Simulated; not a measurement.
# ZnS: random displacements, part 2 of 2

The task, for ZnS: see what random moves of the atoms cost.

DFT PBE, scalar-relativistic, plane waves, PAW. Earlier steps stand in the parts before.

### Step 9. Changed: ecutwfc 200 eV

The input, input.yaml:

```yaml
crystal:
  lattice:
    - [3.8532660396, -0.0139317117, 0.0131723116]
    - [-1.938698236, 3.330379345, 0.0311071601]
    - [0.0431415631, 0.1425501223, 12.4859145814]
  atoms:
    - { symbol: Zn, position: [0.0209070635, -0.0321585704, 0.0150863406] }
    - { symbol: Zn, position: [0.0311032172, -0.0133117641, 0.5119393153] }
    - { symbol: Zn, position: [0.3556622712, 0.6724892898, 0.2352451187] }
    - { symbol: Zn, position: [0.6913452715, 0.2749551373, 0.7518645549] }
    - { symbol: S, position: [-0.0830254439, 0.0452375932, 0.1917786071] }
    - { symbol: S, position: [-0.0415093286, 0.0051167669, 0.6718091546] }
    - { symbol: S, position: [0.3625968963, 0.7076744652, 0.4321725667] }
    - { symbol: S, position: [0.6629200527, 0.3399970823, 0.940104342] }
basis:
  ecutwfc: "200 eV"
kpoints:
  mp_grid: { grid: [12, 12, 4] }
hamiltonian:
  xc: pbe
scf:
  occupations: { method: gaussian, width: 0.05 }
output:
  forces: true
  eigenvalues: true
  stress: true
```

Command:

```bash
> dft run input.yaml --threads 2 --pin off --max-ram 5120MiB --backend cpu --events-out ev --progress --plain --runs-dir out
```

The program printed:

```text
Warning: basis.ecutwfc = 200 eV is below the records' recommended 420 eV, and the density's cutoff is lower with it unless basis.ecutrho_ratio is high enough to keep the records' density cutoff: compare with a run at a higher cutoff
Warning: RAYON_NUM_THREADS=2 ignored (pool sized by the plan → 2); use --threads N
Engine: dft, aarch64-unknown-linux-gnu
Pseudopotentials: kind: paw
Pseudopotential: Zn, paw, valence charge 12, recommended cutoff 420 eV (normal), Zn.paw
Pseudopotential: S, paw, valence charge 6, recommended cutoff 420 eV (normal), S.paw
Functional definition: PBE
  parameter kappa = 0.804
  parameter beta = 0.06672455060314922
  exchange = pbe_x(kappa = kappa, mu = beta*pi^2/3)
  correlation = pbe_c(beta = beta)
Crystal: 8 atoms, lattice volume = 159.870 Å³
Basis set: ecut = 200 eV, 1049 PW (Γ), exchange–correlation on 36×36×120 points (8 copies of the dense FFT grid, shifted against one another)
Bands: 44, of which v1, the nominal top of the filled ones, is band 36 counted from 1 (35 counted from 0)
Symmetry: 1 space group operations
Space group: P1 (ITA 1), of the structure as read, at distance tolerance 5.4e-5 Å
k-points: 292 of 576 (time reversal used)
Non-local potential: Zn, projectors of the file, l = 0: 2, l = 1: 2, l = 2: 3, l = 3: 1
Non-local potential: S, projectors of the file, l = 0: 2, l = 1: 2, l = 2: 2
PAW form: soft (Blöchl's): semilocal exchange-correlation on the pseudo side does not see the compensation charge
PAW one-centre angular grid: Zn, 590 points (default); XC on 64 Gauss nodes
PAW one-centre angular grid: S, 110 points (default); XC on 64 Gauss nodes
Initial density: superposition of atomic densities (neutral atoms: chi_scale 0, normalization atom), corrected by the library's trained network
Initial wavefunctions: pseudopotential atomic-orbital guess
Functional: x = pbe(κ = 0.804, μ = 0.2195149727645171), c = pbe(β = 0.06672455060314922)
SCF iter   1: F=—  HF=-16867.350698 eV  |F-HF|=—  |Δ(HF+E_count)|=         —  Δρ=6.31e-2  dr2=2.92e0  ethr=1.77e-3  ⟨swp⟩=8.4  Hψ=59138  notcnv=0  defer=24
preconditioner: auto → Resta (q_TF=auto, 2.389 Å⁻¹)  ε∞=6.7  [insulator: Δε(μ)=1.173 eV  Ē_g=10.440 eV  σ=0.050 eV  W_gap=1.00  n_scr=38 (ndim 8)  ℏωp=24.9 eV  f_vac=0.064  D(μ)=0.00/eV (n_scr^D=0)  ε∞_Penn≈6.7]
SCF iter   2: F=—  HF=-16861.324359 eV  |F-HF|=—  |Δ(HF+E_count)|=    6.03e0  Δρ=2.67e-2  dr2=7.96e-1  ethr=1.77e-3  ⟨swp⟩=3.0  Hψ=32371  notcnv=0  defer=719
SCF iter   3: F=—  HF=-16861.472113 eV  |F-HF|=—  |Δ(HF+E_count)|=   1.48e-1  Δρ=1.83e-2  dr2=3.81e-1  ethr=1.11e-3  ⟨swp⟩=1.3  Hψ=15113  notcnv=0  defer=427
automatic band count: iteration 3 solves 43 bands in place of 44: the levels show a gap, and the empty bands left out lie too high to hold charge; the band table lists the bands solved (type scf.n_extra_bands for more)
SCF iter   4: F=—  HF=-16861.380914 eV  |F-HF|=—  |Δ(HF+E_count)|=   9.12e-2  Δρ=2.02e-3  dr2=7.87e-3  ethr=5.30e-4  ⟨swp⟩=2.5  Hψ=17928  notcnv=0  defer=408
automatic band count: iteration 4 solves 42 bands in place of 43: the levels show a gap, and the empty bands left out lie too high to hold charge; the band table lists the bands solved (type scf.n_extra_bands for more)
SCF iter   5: F=—  HF=-16861.380550 eV  |F-HF|=—  |Δ(HF+E_count)|=   3.65e-4  Δρ=9.93e-4  dr2=7.92e-4  ethr=1.09e-5  ⟨swp⟩=2.1  Hψ=21719  notcnv=0  defer=116
automatic band count: iteration 5 solves 41 bands in place of 42: the levels show a gap, and the empty bands left out lie too high to hold charge; the band table lists the bands solved (type scf.n_extra_bands for more)
SCF iter   6: F=—  HF=-16861.380403 eV  |F-HF|=—  |Δ(HF+E_count)|=   1.46e-4  Δρ=2.14e-4  dr2=5.66e-5  ethr=1.10e-6  ⟨swp⟩=2.0  Hψ=21749  notcnv=0  defer=116
SCF iter   7: F=—  HF=-16861.379811 eV  |F-HF|=—  |Δ(HF+E_count)|=   5.92e-4  Δρ=7.54e-5  dr2=8.98e-6  ethr=7.86e-8  ⟨swp⟩=2.0  Hψ=22488  notcnv=0  defer=116
SCF iter   8: F=—  HF=-16861.379820 eV  |F-HF|=—  |Δ(HF+E_count)|=   9.01e-6  Δρ=2.49e-5  dr2=1.02e-6  ethr=1.25e-8  ⟨swp⟩=2.0  Hψ=20804  notcnv=0  defer=116
SCF iter   9: F=-16861.379821 eV  HF=-16861.379821 eV  |F-HF|=3.41e-8  |Δ(HF+E_count)|=   8.03e-7  Δρ=4.87e-6  dr2=3.68e-8  ethr=1.39e-10  ⟨swp⟩=5.6  Hψ=48681  notcnv=0
SCF 1 converged in 9 iterations: F = -16861.379821 eV  dr2 = 3.68e-8
SCF converged after 9 iterations
Free energy (F): -16861.379821 eV
Harris-Foulkes:  -16861.379821 eV  (|F-HF|=3.41e-8)
Internal energy: -16861.379821 eV  (E = F + TS)
E sigma→0 (E₀):  -16861.379821 eV
Fermi energy:    6.843644 eV
--- Per-component energies (eV) ---
  E_band       = -114.182901
  E_kinetic    = 993.520571
  E_local      = -8331.280936  (includes V_loc(G=0)·N_el)
  E_nonlocal   = 2691.281797
  E_hartree    = 3492.456240
  E_xc         = -940.261264
  E_vxc        = -561.439948  (∫ρ·V_xc dr)
  E_paw        = -9834.592099  (= ΣΔE_a)
  E_vpaw       = -1891.082120  (= ΣTr[D̂ρ^β])
  E_aug_tail   = -0.082231  (compensation charges beyond the density's cutoff)
  E_ewald      = -4932.421897
  E_smearing   = -0.000000  (= −TS)
  E_closure    = 0.000000  (closes the sum)
  Σ components = -16861.379821   (vs F -16861.379821, Δ=0.00e0)
--- Forces (eV/Å), atoms counted from 1 ---
  atom   1  Zn    -0.48469684     0.39069629    -0.77852874
  atom   2  Zn    -0.08094978     0.34866750    -4.39663313
  atom   3  Zn    -3.90356146    -2.10826452     2.87417387
  atom   4  Zn    -2.70688442     1.67546277     1.01938129
  atom   5  S      4.18480787     2.11937826    -1.85111928
  atom   6  S      2.26906918    -1.44861055     3.46062675
  atom   7  S      0.34095788    -0.58053876    -0.13300053
  atom   8  S      0.38119827    -0.39674921    -0.19507142
  max |Σ_I F_I| component: 1.71e-4 eV/Å
--- Stress (GPa, compression-positive) ---
        7.180841       3.116824      -5.918954
        3.116824       4.855027       0.296439
       -5.918954       0.296439       8.543164
  P = ⅓ Tr σ = 6.8597 GPa (68.597 kbar)
--- Band table (eV; the first three rows and the last of 292) ---
  k-point 0: bands = ["-8.2944", "-7.6105", "-7.0194", "-5.9375", "-4.2836", "-4.0611", "-3.8836", "-3.8493", "-3.7092", "-3.6746", "-3.6478", "-3.6288", "-3.5979", "-3.5249", "-3.4432", "-3.4122", "-3.3485", "-3.3026", "-3.2223", "-2.9327", "-2.8151", "-2.7512", "-2.7331", "-2.6863", "0.1990", "2.0107", "2.6324", "3.3785", "4.3628", "4.5751", "4.6556", "5.0930", "5.1349", "5.3367", "5.7881", "6.1786", "7.5073", "8.5792", "8.9275", "9.8514", "11.1390"]
  k-point 1: bands = ["-8.2944", "-7.6162", "-7.0128", "-5.9389", "-4.2698", "-4.0491", "-3.8558", "-3.8384", "-3.7563", "-3.6734", "-3.6346", "-3.6236", "-3.5894", "-3.5138", "-3.4495", "-3.3638", "-3.3118", "-3.3041", "-3.2829", "-2.9180", "-2.7955", "-2.7660", "-2.7252", "-2.6869", "0.3616", "1.4761", "3.1697", "3.3896", "4.3700", "4.5783", "4.6585", "4.9524", "5.1256", "5.2054", "5.7433", "6.1772", "7.7777", "8.5483", "8.8782", "9.7963", "11.1595"]
  k-point 2: bands = ["-8.2957", "-7.6170", "-7.0098", "-5.9383", "-4.2707", "-4.0484", "-3.8720", "-3.8387", "-3.7473", "-3.6578", "-3.6318", "-3.5979", "-3.5869", "-3.5112", "-3.4387", "-3.3851", "-3.3363", "-3.3207", "-3.2300", "-2.9114", "-2.7979", "-2.7724", "-2.7466", "-2.6850", "0.7084", "0.9505", "3.3623", "3.6875", "4.3882", "4.5578", "4.5831", "4.6638", "5.1207", "5.1833", "5.7281", "6.1753", "8.1271", "8.4349", "8.8207", "9.7357", "11.1831"]
  k-point 291: bands = ["-7.8401", "-7.0742", "-6.6020", "-5.4769", "-4.1079", "-3.9380", "-3.7265", "-3.6681", "-3.6259", "-3.5529", "-3.5058", "-3.4755", "-3.4397", "-3.3941", "-3.3276", "-3.2666", "-3.1843", "-3.0691", "-2.9659", "-2.7906", "-2.7735", "-2.4733", "-2.4523", "-2.4158", "0.2998", "0.7531", "1.0683", "1.5216", "2.6291", "2.9005", "3.2582", "3.3970", "3.7307", "4.1850", "4.5603", "5.3329", "8.1402", "8.7183", "9.6327", "9.9496", "10.4477"]
```

Wall time 45 s (2 threads of Arm Neoverse V1, shared host); peak memory 0.72 GiB.

```csv
run,ending,energy change,pressure (GPa),gap (eV),force (eV/Å),cycles,time
step 8,converged,0,6.1,1.25,4.89,9,2 min
variant,converged,+3.39 eV/atom,6.9,1.33,5.29,9,45 s
```

Changing the cutoff moves the energy by +3.39 eV/atom, and the pressure goes from 6.1 to 6.9 GPa, the gap on the mesh goes from 1.25 to 1.33 eV and the largest force goes from 4.89 to 5.29 eV/Å. The lower cutoff gives the higher energy: the smaller basis describes the state less well. The log warns that the cutoff is under what these potentials recommend, so the shift is basis error. Cost: 45 s against 2 min. These settings are too coarse to quote as the system's properties.

### Step 10. rms move = 0.403 Å

The input, input.yaml:

```yaml
crystal:
  lattice:
    - [3.5342781279, -0.0138592337, 0.0739932835]
    - [-1.7791415124, 3.382153606, 0.1302487065]
    - [0.2423406014, 0.6324952919, 12.1542545309]
  atoms:
    - { symbol: Zn, position: [0.0910888017, 0.0982838898, 0.0447092036] }
    - { symbol: Zn, position: [-0.0851525101, -0.0715676684, 0.4766846834] }
    - { symbol: Zn, position: [0.3816331569, 0.6308172056, 0.2520657275] }
    - { symbol: Zn, position: [0.6351882549, 0.3323601368, 0.7242542376] }
    - { symbol: S, position: [-0.0087633931, 0.0518712802, 0.1823168224] }
    - { symbol: S, position: [-0.0750715808, 0.0187065547, 0.6694350396] }
    - { symbol: S, position: [0.2943558759, 0.6106475942, 0.4407413664] }
    - { symbol: S, position: [0.7667213945, 0.3288810072, 0.9597929194] }
basis:
  ecutwfc: 420
kpoints:
  mp_grid: { grid: [12, 12, 4] }
hamiltonian:
  xc: pbe
scf:
  occupations: { method: gaussian, width: 0.05 }
output:
  forces: true
  stress: true
  eigenvalues: true
```

Command:

```bash
> dft run input.yaml --threads 2 --pin off --max-ram 5120MiB --backend cpu --events-out ev --progress --plain --runs-dir out
```

The program printed (excerpt; [...] marks lines left out):

```text
[...]
SCF converged after 9 iterations
Free energy (F): -16883.759948 eV
[...]
E sigma→0 (E₀):  -16883.759948 eV
Fermi energy:    8.547877 eV
[...]
--- Forces (eV/Å), atoms counted from 1 ---
  atom   1  Zn     5.26407579    -0.62343671   -17.69377303
  atom   2  Zn     1.98479892     1.65191085     1.50081098
  atom   3  Zn    -1.78414102    -0.49557859     0.60434298
  atom   4  Zn    -2.32265582     1.63836143     2.06474388
  atom   5  S     -0.52145479    -0.55888530    18.62290277
  atom   6  S      2.64869206    -2.01203309    -0.40350526
  atom   7  S     -2.05303938    -1.43006190    -1.36317049
  atom   8  S     -3.21625279     1.82973975    -3.33232545
[...]
--- Stress (GPa, compression-positive) ---
       24.237561       0.245219      -3.812923
        0.245219       9.740121      -4.551353
       -3.812924      -4.551352      43.662101
  P = ⅓ Tr σ = 25.8799 GPa (258.799 kbar)
--- Band table (eV; the first three rows and the last of 292) ---
[...]
```

Wall time 2 min (2 threads of Arm Neoverse V1, shared host); peak memory 1.3 GiB.

### Step 11. At rms move = 0.044 Å

The input, input.yaml:

```yaml
crystal:
  lattice:
    - [3.8227020304, 0.0, 0.0]
    - [-1.9113510152, 3.3105570694, 0.0]
    - [0.0, 0.0, 12.52]
  atoms:
    - { symbol: Zn, position: [-0.0046892605, -0.0066727296, -0.0007096175] }
    - { symbol: Zn, position: [0.0079456302, 0.023279966, 0.497505265] }
    - { symbol: Zn, position: [0.3191797538, 0.6516099501, 0.2505388595] }
    - { symbol: Zn, position: [0.6649514309, 0.330600345, 0.7520663388] }
    - { symbol: S, position: [0.0072706168, 0.0062386377, 0.1894577078] }
    - { symbol: S, position: [0.0035068295, -0.0040419142, 0.6875901804] }
    - { symbol: S, position: [0.3309163067, 0.6636450345, 0.43480802] }
    - { symbol: S, position: [0.6709186927, 0.3353407106, 0.938743246] }
basis:
  ecutwfc: 420
kpoints:
  mp_grid: { grid: [12, 12, 4] }
hamiltonian:
  xc: pbe
scf:
  occupations: { method: gaussian, width: 0.05 }
output:
  forces: true
  stress: true
  eigenvalues: true
```

Command:

```bash
> dft run input.yaml --threads 2 --pin off --max-ram 5120MiB --backend cpu --events-out ev --progress --plain --runs-dir out
```

The program printed (excerpt; [...] marks lines left out):

```text
Warning: RAYON_NUM_THREADS=2 ignored (pool sized by the plan → 2); use --threads N
[...]
[... 4 set-up lines as earlier in the session ...]
[...]
Crystal: 8 atoms, lattice volume = 158.444 Å³
Basis set: ecut = 420 eV, 3077 PW (Γ), exchange–correlation on 54×54×180 points (8 copies of the dense FFT grid, shifted against one another)
Bands: 44, of which v1, the nominal top of the filled ones, is band 36 counted from 1 (35 counted from 0)
[... 2 set-up lines as earlier in the session ...]
k-points: 292 of 576 (time reversal used)
[...]
SCF iter   8: F=-16890.848234 eV  HF=-16890.848234 eV  |F-HF|=8.21e-9  |Δ(HF+E_count)|=   6.51e-8  Δρ=2.25e-6  dr2=7.61e-9  ethr=1.39e-10  ⟨swp⟩=4.2  Hψ=45397  notcnv=0
[...]
SCF converged after 8 iterations
Free energy (F): -16890.848234 eV
[...]
E sigma→0 (E₀):  -16890.848234 eV
Fermi energy:    6.825475 eV
[...]
--- Forces (eV/Å), atoms counted from 1 ---
  atom   1  Zn     0.09781236     0.18421654     0.26870535
  atom   2  Zn     0.05500067    -0.56633577     0.23919578
  atom   3  Zn     0.18643931     0.43565383    -0.14485902
  atom   4  Zn     0.12262975    -0.01418418    -0.16107596
  atom   5  S     -0.19769511    -0.47198959    -0.36744419
  atom   6  S     -0.14097313     0.04837244    -0.13381759
  atom   7  S     -0.03226193     0.55480405     0.31182000
  atom   8  S     -0.09094889    -0.17053764    -0.01251850
[...]
--- Stress (GPa, compression-positive) ---
        0.611965      -0.133936       0.248362
       -0.133936       2.661534       0.012753
        0.248362       0.012753       1.294416
  P = ⅓ Tr σ = 1.5226 GPa (15.226 kbar)
--- Band table (eV; the first three rows and the last of 292) ---
[...]
```

It took 2.1 min on 2 threads of Arm Neoverse V1, shared host; peak memory 1.4 GiB.

### Step 12. Changing settings: ecutwfc 14.7 Ry, xc pbesol

input.yaml, as its differences from that of step 11:

```diff
@@ -15,3 +15,3 @@
 basis:
-  ecutwfc: 420
+  ecutwfc: "14.7 Ry"
 kpoints:
@@ -19,3 +19,3 @@
 hamiltonian:
-  xc: pbe
+  xc: pbesol
 scf:
@@ -24,3 +24,3 @@
   forces: true
+  eigenvalues: true
   stress: true
-  eigenvalues: true
```

Command:

```bash
> dft run input.yaml --threads 2 --pin off --max-ram 5120MiB --backend cpu --events-out ev --progress --plain --runs-dir out
```

The program printed (excerpt; [...] marks lines left out):

```text
Warning: basis.ecutwfc = 200.00368890801178 eV is below the records' recommended 420 eV, and the density's cutoff is lower with it unless basis.ecutrho_ratio is high enough to keep the records' density cutoff: compare with a run at a higher cutoff
Warning: RAYON_NUM_THREADS=2 ignored (pool sized by the plan → 2); use --threads N
[...]
[... 3 set-up lines as earlier in the session ...]
Functional definition: PBEsol
[...]
Crystal: 8 atoms, lattice volume = 158.444 Å³
Basis set: ecut = 200.00368890801178 eV, 1031 PW (Γ), exchange–correlation on 36×36×120 points (8 copies of the dense FFT grid, shifted against one another)
Bands: 44, of which v1, the nominal top of the filled ones, is band 36 counted from 1 (35 counted from 0)
[... 2 set-up lines as earlier in the session ...]
[...]
SCF iter   9: F=-16642.640468 eV  HF=-16642.640468 eV  |F-HF|=2.69e-10  |Δ(HF+E_count)|=   3.06e-7  Δρ=5.07e-6  dr2=3.02e-8  ethr=1.39e-10  ⟨swp⟩=7.8  Hψ=50821  notcnv=0
[...]
SCF converged after 9 iterations
Free energy (F): -16642.640468 eV
[...]
E sigma→0 (E₀):  -16642.640468 eV
Fermi energy:    6.509632 eV
[...]
--- Forces (eV/Å), atoms counted from 1 ---
  atom   1  Zn     0.11361530     0.21031527     0.26794605
  atom   2  Zn     0.06238471    -0.63611491     0.22038152
  atom   3  Zn     0.20711163     0.48900843    -0.14953216
  atom   4  Zn     0.14069164    -0.02082769    -0.14148408
  atom   5  S     -0.22199480    -0.52684989    -0.38533106
  atom   6  S     -0.15906616     0.05944725    -0.13146207
  atom   7  S     -0.03866465     0.61829976     0.33174769
  atom   8  S     -0.10408832    -0.19327421    -0.01230636
[...]
--- Stress (GPa, compression-positive) ---
       -3.332033      -0.141949       0.275129
       -0.141949      -1.123930      -0.009899
        0.275129      -0.009899      -2.661101
  P = ⅓ Tr σ = -2.3724 GPa (-23.724 kbar)
--- Band table (eV; the first three rows and the last of 292) ---
[...]
```

Wall time 41 s (2 threads of Arm Neoverse V1, shared host); peak memory 0.72 GiB.

```csv
run,ending,energy change,pressure (GPa),gap (eV),force (eV/Å),cycles,time
step 11,converged,-,1.5,2.09,0.64,8,2.1 min
variant,converged,not comparable,-2.4,2.24,0.70,9,41 s
```

A change of functional puts the total energy on another scale; the pressure goes from 1.5 to -2.4 GPa, the gap on the mesh goes from 2.09 to 2.24 eV and the largest force goes from 0.64 to 0.70 eV/Å. The cutoff changed too. The cutoff is under what these potentials recommend, as the log warns, so basis error is mixed in. Cost: 9 SCF cycles against 8, 41 s against 2.1 min.

### Step 13. All points together

All points in order; energies are free energies above the reference cell:

```csv
rms move (Å),ΔE (meV/atom),largest force (eV/Å),shortest distance (Å),pressure (GPa),gap on the mesh (eV)
0.000,0.0,0.04,2.34,1.3,2.13
0.044,8.3,0.64,2.26,1.5,2.09
0.127,68.8,2.20,2.13,1.4,1.87
0.254,298.9,4.89,1.96,6.1,1.25
0.403,894.4,18.64,1.68,25.9,1.01
0.414,662.1,8.16,1.87,20.6,1.21
```

### Step 14. Results

The summary covers parts 1 to 2.

| quantity | value |
| --- | --- |
| costliest cell | 894.4 meV/atom at an rms move of 0.403 Å |
| step 5, run with mp_grid.grid [1, 1, 1] (against step 4) | converged, 11 SCF cycles; not a sound result |
| step 9, run with ecutwfc 200 eV (against step 8) | +3.39 eV/atom; the pressure goes from 6.1 to 6.9 GPa; the gap on the mesh goes from 1.25 to 1.33 eV |
| step 12, run with ecutwfc 14.7 Ry, xc pbesol (against step 11) | converged; the pressure goes from 1.5 to -2.4 GPa; the gap on the mesh goes from 2.09 to 2.24 eV |

The cost runs from 8.3 to 894.4 meV/atom. Energy over the square of the rms move lies between 3.9 and 5.5 eV/Å² per atom; a harmonic solid under isotropic random moves would keep it roughly constant, while strain and close contacts change it. The gap on the mesh stays between 1.01 and 2.13 eV. Where forces pass 15 eV/Å atoms stand far too close, the PAW spheres overlap strongly and those numbers are rough.
